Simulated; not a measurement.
# AlGaHF (singlet): one geometry, many settings, part 2 of 2

Gaussian basis; the settings change from run to run. The steps go on from the part before.

### Step 7. CCSD(T) on UHF/cc-pVDZ

Input file in.yaml:

```yaml
crystal:
  periodic: [false, false, false]
  atoms:
    - {symbol: F, position_ang: [0.000000, 0.278033, 2.873384]}
    - {symbol: Al, position_ang: [0.000000, -0.336799, 1.330867]}
    - {symbol: Ga, position_ang: [0.000000, 0.037169, -1.299911]}
    - {symbol: H, position_ang: [0.000000, 1.204076, 0.134100]}
basis:
  gaussian: {orbitals: cc-pVDZ}
magnetization: {spin_polarized: true, initial_magnetization: 0}
correlation: {method: ccsd_t, electrons: outside_noble_gas}
scf: {lower_state_search: full}
```

Run with:

```bash
$ dft run in.yaml --threads 1 --pin off --events-out ev --progress --plain --max-ram 2393MiB
```

Standard output:

```text
Functional definition: HF
  name "HF"
  cite "Fock, Z. Phys. 61, 126 (1930) doi:10.1007/BF01340294"
  parent pbe
  exchange = exact_x
  correlation = 0
675 factors; integrals over basis functions are off by at most 1.1e-3 eV
mean field evaluation 1: about -61636.6201 eV, gradient 2.1e1 eV
mean field evaluation 2: about -61636.6510 eV, gradient 2.2e1 eV
mean field evaluation 4: about -61638.8571 eV, gradient 1.3e0 eV
mean field evaluation 8: about -61638.8994 eV, gradient 4.9e-2 eV
mean field evaluation 16: about -61638.8924 eV, gradient 2.9e-1 eV
mean field evaluation 32: about -61638.8135 eV, gradient 1.3e0 eV
mean field evaluation 64: about -61638.1328 eV, gradient 3.5e0 eV
mean field evaluation 96: about -61638.8995 eV, gradient 1.3e-3 eV
mean field evaluation 128: about -61637.3015 eV, gradient 1.1e-2 eV
mean field evaluation 160: about -61636.2340 eV, gradient 2.4e-1 eV
mean field evaluation 192: about -61635.4275 eV, gradient 1.0e-2 eV
mean field evaluation 224: about -61637.3016 eV, gradient 5.7e-3 eV
mean field evaluation 256: about -61636.2396 eV, gradient 1.5e-3 eV
mean field evaluation 288: about -61635.4802 eV, gradient 6.1e0 eV
mean field evaluation 320: about -61636.3060 eV, gradient 4.2e-1 eV
mean field evaluation 352: about -61635.4278 eV, gradient 1.4e-2 eV
mean field -61638.90007476 eV, -2265.1877974005 hartree, gradient 6.1e-7 eV, S^2 0.040457; 12 other end points of the search recorded, 0 dependent functions left out
determinant -61638.90007476 eV, -2265.1877974005 hartree, with singles and doubles -61647.78270014 eV, -2265.5142278624 hartree
determinant -61637.30159157 eV, -2265.1290542268 hartree, with singles and doubles -61645.84451458 eV, -2265.4430008565 hartree
determinant -61636.23959406 eV, -2265.0900265380 hartree, with singles and doubles -61644.97677623 eV, -2265.4111120605 hartree
determinant -61635.42778296 eV, -2265.0601930303 hartree, with singles and doubles -61644.37768268 eV, -2265.3890957784 hartree
determinant -61638.89951769 eV, -2265.1877769284 hartree, with singles and doubles -61647.79067028 eV, -2265.5145207593 hartree
determinant -61638.90007476 eV, -2265.1877974005 hartree, with singles and doubles -61647.78970604 eV, -2265.5144853245 hartree
determinant -61638.89951769 eV, -2265.1877769284 hartree, with singles and doubles -61647.79068817 eV, -2265.5145214168 hartree
20 core orbitals not correlated, not the lowest: weight in the atoms' cores, before any rotation towards them, 0.999 or more for the frozen orbitals, at most 0.000 for the correlated occupied ones
reference -61638.89951769 eV, -2265.1877769284 hartree; 7, 7 occupied and 37, 37 virtual orbitals, 675 factors
second order -8.11168463 eV of doubles, -0.00000000 eV of singles
cycle   1  -8.89116738 eV  change    3.1e-6 eV  update   2.3e-6
perturbative correction -0.20694052 eV, -0.0076049238 hartree
Total energy: -61647.99762559 eV, -2265.5221262266 hartree
```

Run time: 21 s. Hardware: 1 thread of Arm Neoverse V1, shared host.

From the report: ⟨S²⟩ of the determinant 0.000 (pure singlet: 0.00); correlation -9.0981 eV; T1 0.017; largest double amplitude 0.10.

### Step 8. HF/cc-pVDZ

Edit in.yaml of step 7 so:

```diff
@@ -9,4 +9,4 @@
   gaussian: {orbitals: cc-pVDZ}
-magnetization: {spin_polarized: true, initial_magnetization: 0}
-correlation: {method: ccsd_t, electrons: outside_noble_gas}
-scf: {lower_state_search: full}
+magnetization: {spin_polarized: false}
+hamiltonian: {xc: hf}
+output: {orbitals: {seedname: orbitals}}
```

Launched as before.

Standard output:

```text
Functional definition: HF
  name "HF"
  cite "Fock, Z. Phys. 61, 126 (1930) doi:10.1007/BF01340294"
  parent pbe
  exchange = exact_x
  correlation = 0
675 factors; integrals over basis functions are off by at most 1.1e-3 eV
mean field evaluation 1: about -61636.6201 eV, gradient 3.0e1 eV
mean field evaluation 2: about -61636.6510 eV, gradient 3.0e1 eV
mean field evaluation 4: about -61638.8571 eV, gradient 1.8e0 eV
mean field evaluation 8: about -61638.8986 eV, gradient 2.3e-1 eV
mean field -61638.89951769 eV, -2265.1877769284 hartree, gradient 1.7e-5 eV, S^2 0.000000; 0 other end points of the search recorded, 0 dependent functions left out
reference -61638.89951769 eV, -2265.1877769284 hartree; 27, 27 occupied and 37, 37 virtual orbitals, 675 factors
Total energy: -61638.89951769 eV, -2265.1877769284 hartree
```

Wall time 0.78 s (1 thread of Arm Neoverse V1, shared host).

### Step 9. MP2 on RHF/6-31G*

Edit in.yaml of step 8 so:

```diff
@@ -8,5 +8,6 @@
 basis:
-  gaussian: {orbitals: cc-pVDZ}
+  gaussian: {orbitals: "6-31G*"}
 magnetization: {spin_polarized: false}
-hamiltonian: {xc: hf}
-output: {orbitals: {seedname: orbitals}}
+correlation: {method: mp2, electrons: outside_noble_gas}
+scf: {lower_state_search: off}
+output: {forces: true}
```

The command is unchanged.

Standard output:

```text
Functional definition: HF
  name "HF"
  cite "Fock, Z. Phys. 61, 126 (1930) doi:10.1007/BF01340294"
  parent pbe
  exchange = exact_x
  correlation = 0
these checks for a lower state are left out or cut short: starts, cluster_reference, orbital_swaps, neighbouring_geometries, increment
633 factors; integrals over basis functions are off by at most 7.9e-4 eV
mean field evaluation 1: about -61629.5005 eV, gradient 3.0e1 eV
mean field evaluation 2: about -61629.5219 eV, gradient 3.0e1 eV
mean field evaluation 4: about -61631.6845 eV, gradient 1.9e0 eV
mean field evaluation 8: about -61631.7204 eV, gradient 2.6e-1 eV
mean field evaluation 16: about -61631.7215 eV, gradient 2.0e-6 eV
mean field -61631.72146534 eV, -2264.9239883699 hartree, gradient 2.0e-6 eV, S^2 0.000000; 0 other end points of the search recorded, 0 dependent functions left out
20 core orbitals not correlated, not the lowest: weight in the atoms' cores, before any rotation towards them, 1.000 or more for the frozen orbitals, at most 0.000 for the correlated occupied ones
reference -61631.72146534 eV, -2264.9239883699 hartree; 7, 7 occupied and 44, 44 virtual orbitals, 633 factors
second order -7.45333650 eV of doubles, -0.00000000 eV of singles
the calculation of the forces begins
Total energy: -61639.17480184 eV, -2265.1978934343 hartree
Atom 0 at     0.000000     0.278033     2.873384 Å, force    -0.000000     0.128801     0.268110 eV/Å
Atom 1 at     0.000000    -0.336799     1.330867 Å, force     0.000000    -0.184885    -0.080985 eV/Å
Atom 2 at     0.000000     0.037169    -1.299911 Å, force    -0.000000    -0.004485    -0.224083 eV/Å
Atom 3 at     0.000000     1.204076     0.134100 Å, force     0.000000     0.060569     0.036958 eV/Å
Dipole moment:    -0.000000    -0.031948    -0.306301 e Å
Checks for a lower state left out: starts, cluster_reference, orbital_swaps, neighbouring_geometries, increment
```

Run time: 2 s. Hardware: 1 thread of Arm Neoverse V1, shared host.

### Step 10. CCSD(T) on UHF/cc-pVDZ

Edit in.yaml of step 9 so:

```diff
@@ -8,6 +8,5 @@
 basis:
-  gaussian: {orbitals: "6-31G*"}
-magnetization: {spin_polarized: false}
-correlation: {method: mp2, electrons: outside_noble_gas}
-scf: {lower_state_search: off}
-output: {forces: true}
+  gaussian: {orbitals: cc-pVDZ}
+magnetization: {spin_polarized: true, initial_magnetization: 0}
+correlation: {method: ccsd_t, electrons: outside_noble_gas}
+accuracy: high
```

Same command.

Standard output:

```text
Functional definition: HF
  name "HF"
  cite "Fock, Z. Phys. 61, 126 (1930) doi:10.1007/BF01340294"
  parent pbe
  exchange = exact_x
  correlation = 0
1326 factors; integrals over basis functions are off by at most 4.4e-9 eV
mean field evaluation 1: about -61636.6127 eV, gradient 2.1e1 eV
mean field evaluation 2: about -61636.6480 eV, gradient 2.2e1 eV
mean field evaluation 4: about -61638.8582 eV, gradient 1.3e0 eV
mean field evaluation 8: about -61638.8996 eV, gradient 4.9e-2 eV
mean field evaluation 16: about -61638.8914 eV, gradient 2.9e-1 eV
mean field evaluation 32: about -61638.9003 eV, gradient 2.9e-8 eV
mean field evaluation 64: about -61638.8997 eV, gradient 7.0e-4 eV
mean field evaluation 96: about -61638.8587 eV, gradient 4.5e-1 eV
mean field evaluation 128: about -61637.1010 eV, gradient 2.4e0 eV
mean field evaluation 160: about -61636.2872 eV, gradient 6.4e-1 eV
mean field evaluation 192: about -61635.4200 eV, gradient 2.9e-1 eV
mean field evaluation 224: about -61637.3018 eV, gradient 5.6e-3 eV
mean field evaluation 256: about -61636.2398 eV, gradient 1.7e-3 eV
mean field evaluation 288: about -61636.5772 eV, gradient 5.8e0 eV
mean field evaluation 320: about -61636.2928 eV, gradient 4.2e-1 eV
mean field evaluation 352: about -61635.4280 eV, gradient 1.7e-2 eV
mean field -61638.90027367 eV, -2265.1878047102 hartree, gradient 2.8e-8 eV, S^2 0.040490; 12 other end points of the search recorded, 0 dependent functions left out
determinant -61638.90027367 eV, -2265.1878047102 hartree, with singles and doubles -61647.78291650 eV, -2265.5142358133 hartree
determinant -61637.30179864 eV, -2265.1290618364 hartree, with singles and doubles -61645.84474007 eV, -2265.4430091434 hartree
determinant -61636.23979954 eV, -2265.0900340892 hartree, with singles and doubles -61644.97699725 eV, -2265.4111201827 hartree
determinant -61635.42799457 eV, -2265.0602008067 hartree, with singles and doubles -61644.37791320 eV, -2265.3891042499 hartree
determinant -61638.89971568 eV, -2265.1877842045 hartree, with singles and doubles -61647.79089278 eV, -2265.5145289361 hartree
determinant -61638.90027367 eV, -2265.1878047102 hartree, with singles and doubles -61647.78992737 eV, -2265.5144934581 hartree
determinant -61638.89971568 eV, -2265.1877842045 hartree, with singles and doubles -61647.79091032 eV, -2265.5145295809 hartree
20 core orbitals not correlated, not the lowest: weight in the atoms' cores, before any rotation towards them, 0.999 or more for the frozen orbitals, at most 0.000 for the correlated occupied ones
reference -61638.89971568 eV, -2265.1877842045 hartree; 7, 7 occupied and 37, 37 virtual orbitals, 1326 factors
second order -8.11173598 eV of doubles, -0.00000000 eV of singles
cycle   1  -8.89119135 eV  change    3.3e-6 eV  update   2.3e-6
cycle   2  -8.89118855 eV  change    2.8e-6 eV  update   1.4e-6
cycle   3  -8.89118628 eV  change    2.3e-6 eV  update   9.2e-7
cycle   4  -8.89118692 eV  change   -6.4e-7 eV  update   2.3e-7
cycle   5  -8.89118731 eV  change   -3.9e-7 eV  update   1.2e-7
cycle   6  -8.89118731 eV  change   -3.1e-9 eV  update   5.1e-8
cycle   7  -8.89118733 eV  change   -1.9e-8 eV  update   3.8e-8
cycle   8  -8.89118735 eV  change   -2.3e-8 eV  update   1.2e-7
cycle   9  -8.89118734 eV  change    1.6e-8 eV  update   4.3e-8
cycle  10  -8.89118734 eV  change    2.3e-9 eV  update   1.6e-8
cycle  11  -8.89118734 eV  change   3.2e-10 eV  update   6.7e-9
cycle  12  -8.89118733 eV  change   3.7e-10 eV  update   2.6e-9
cycle  13  -8.89118734 eV  change  -4.8e-10 eV  update   1.1e-9
perturbative correction -0.20693775 eV, -0.0076048220 hartree
Total energy: -61647.99784077 eV, -2265.5221341344 hartree
```

Run time: 35 s. Hardware: 1 thread of Arm Neoverse V1, shared host; peak memory 0.25 GiB.

From the report: ⟨S²⟩ of the determinant 0.000 (pure singlet: 0.00); correlation -9.0981 eV; T1 0.017; largest double amplitude 0.10.

### Step 11. All runs side by side

| level | correlated | functions | energy (eV) | time |
| --- | --- | --- | --- | --- |
| MP2 on RHF/def2-SVP | outside noble gas | 69 | -61636.6302 | 0.51 s |
| HF/6-31G* (beside a point charge) |  | 71 | -61631.5498 | 0.87 s |
| CCSD(T) on RHF/6-31G* | outside noble gas | 71 | -61640.0975 | 4.3 s |
| MP2 on RHF/cc-pVDZ | all | 64 | -61647.9296 | 6 s |
| BCCD(T) on UHF/cc-pVDZ | outside noble gas | 64 | -61648.0028 | 19 s |
| CCSD(T) on UHF/cc-pVDZ | outside noble gas | 64 | -61647.9976 | 21 s |
| HF/cc-pVDZ |  | 64 | -61638.8995 | 0.78 s |
| MP2 on RHF/6-31G* | outside noble gas | 71 | -61639.1748 | 2 s |
| CCSD(T) on UHF/cc-pVDZ | outside noble gas | 64 | -61647.9978 | 35 s |

### Step 12. What came out

The summary covers parts 1 to 2.

| quantity | value |
| --- | --- |
| runs | 9 |
| quickest | MP2 on RHF/def2-SVP, 0.51 s |
| slowest | CCSD(T) on UHF/cc-pVDZ, 35 s |

Total energies in different bases, with other cores or another treatment of relativity can't be set against each other. CCSD(T) on UHF/cc-pVDZ took 69 times as long as MP2 on RHF/def2-SVP; the jobs differ in more than the method.
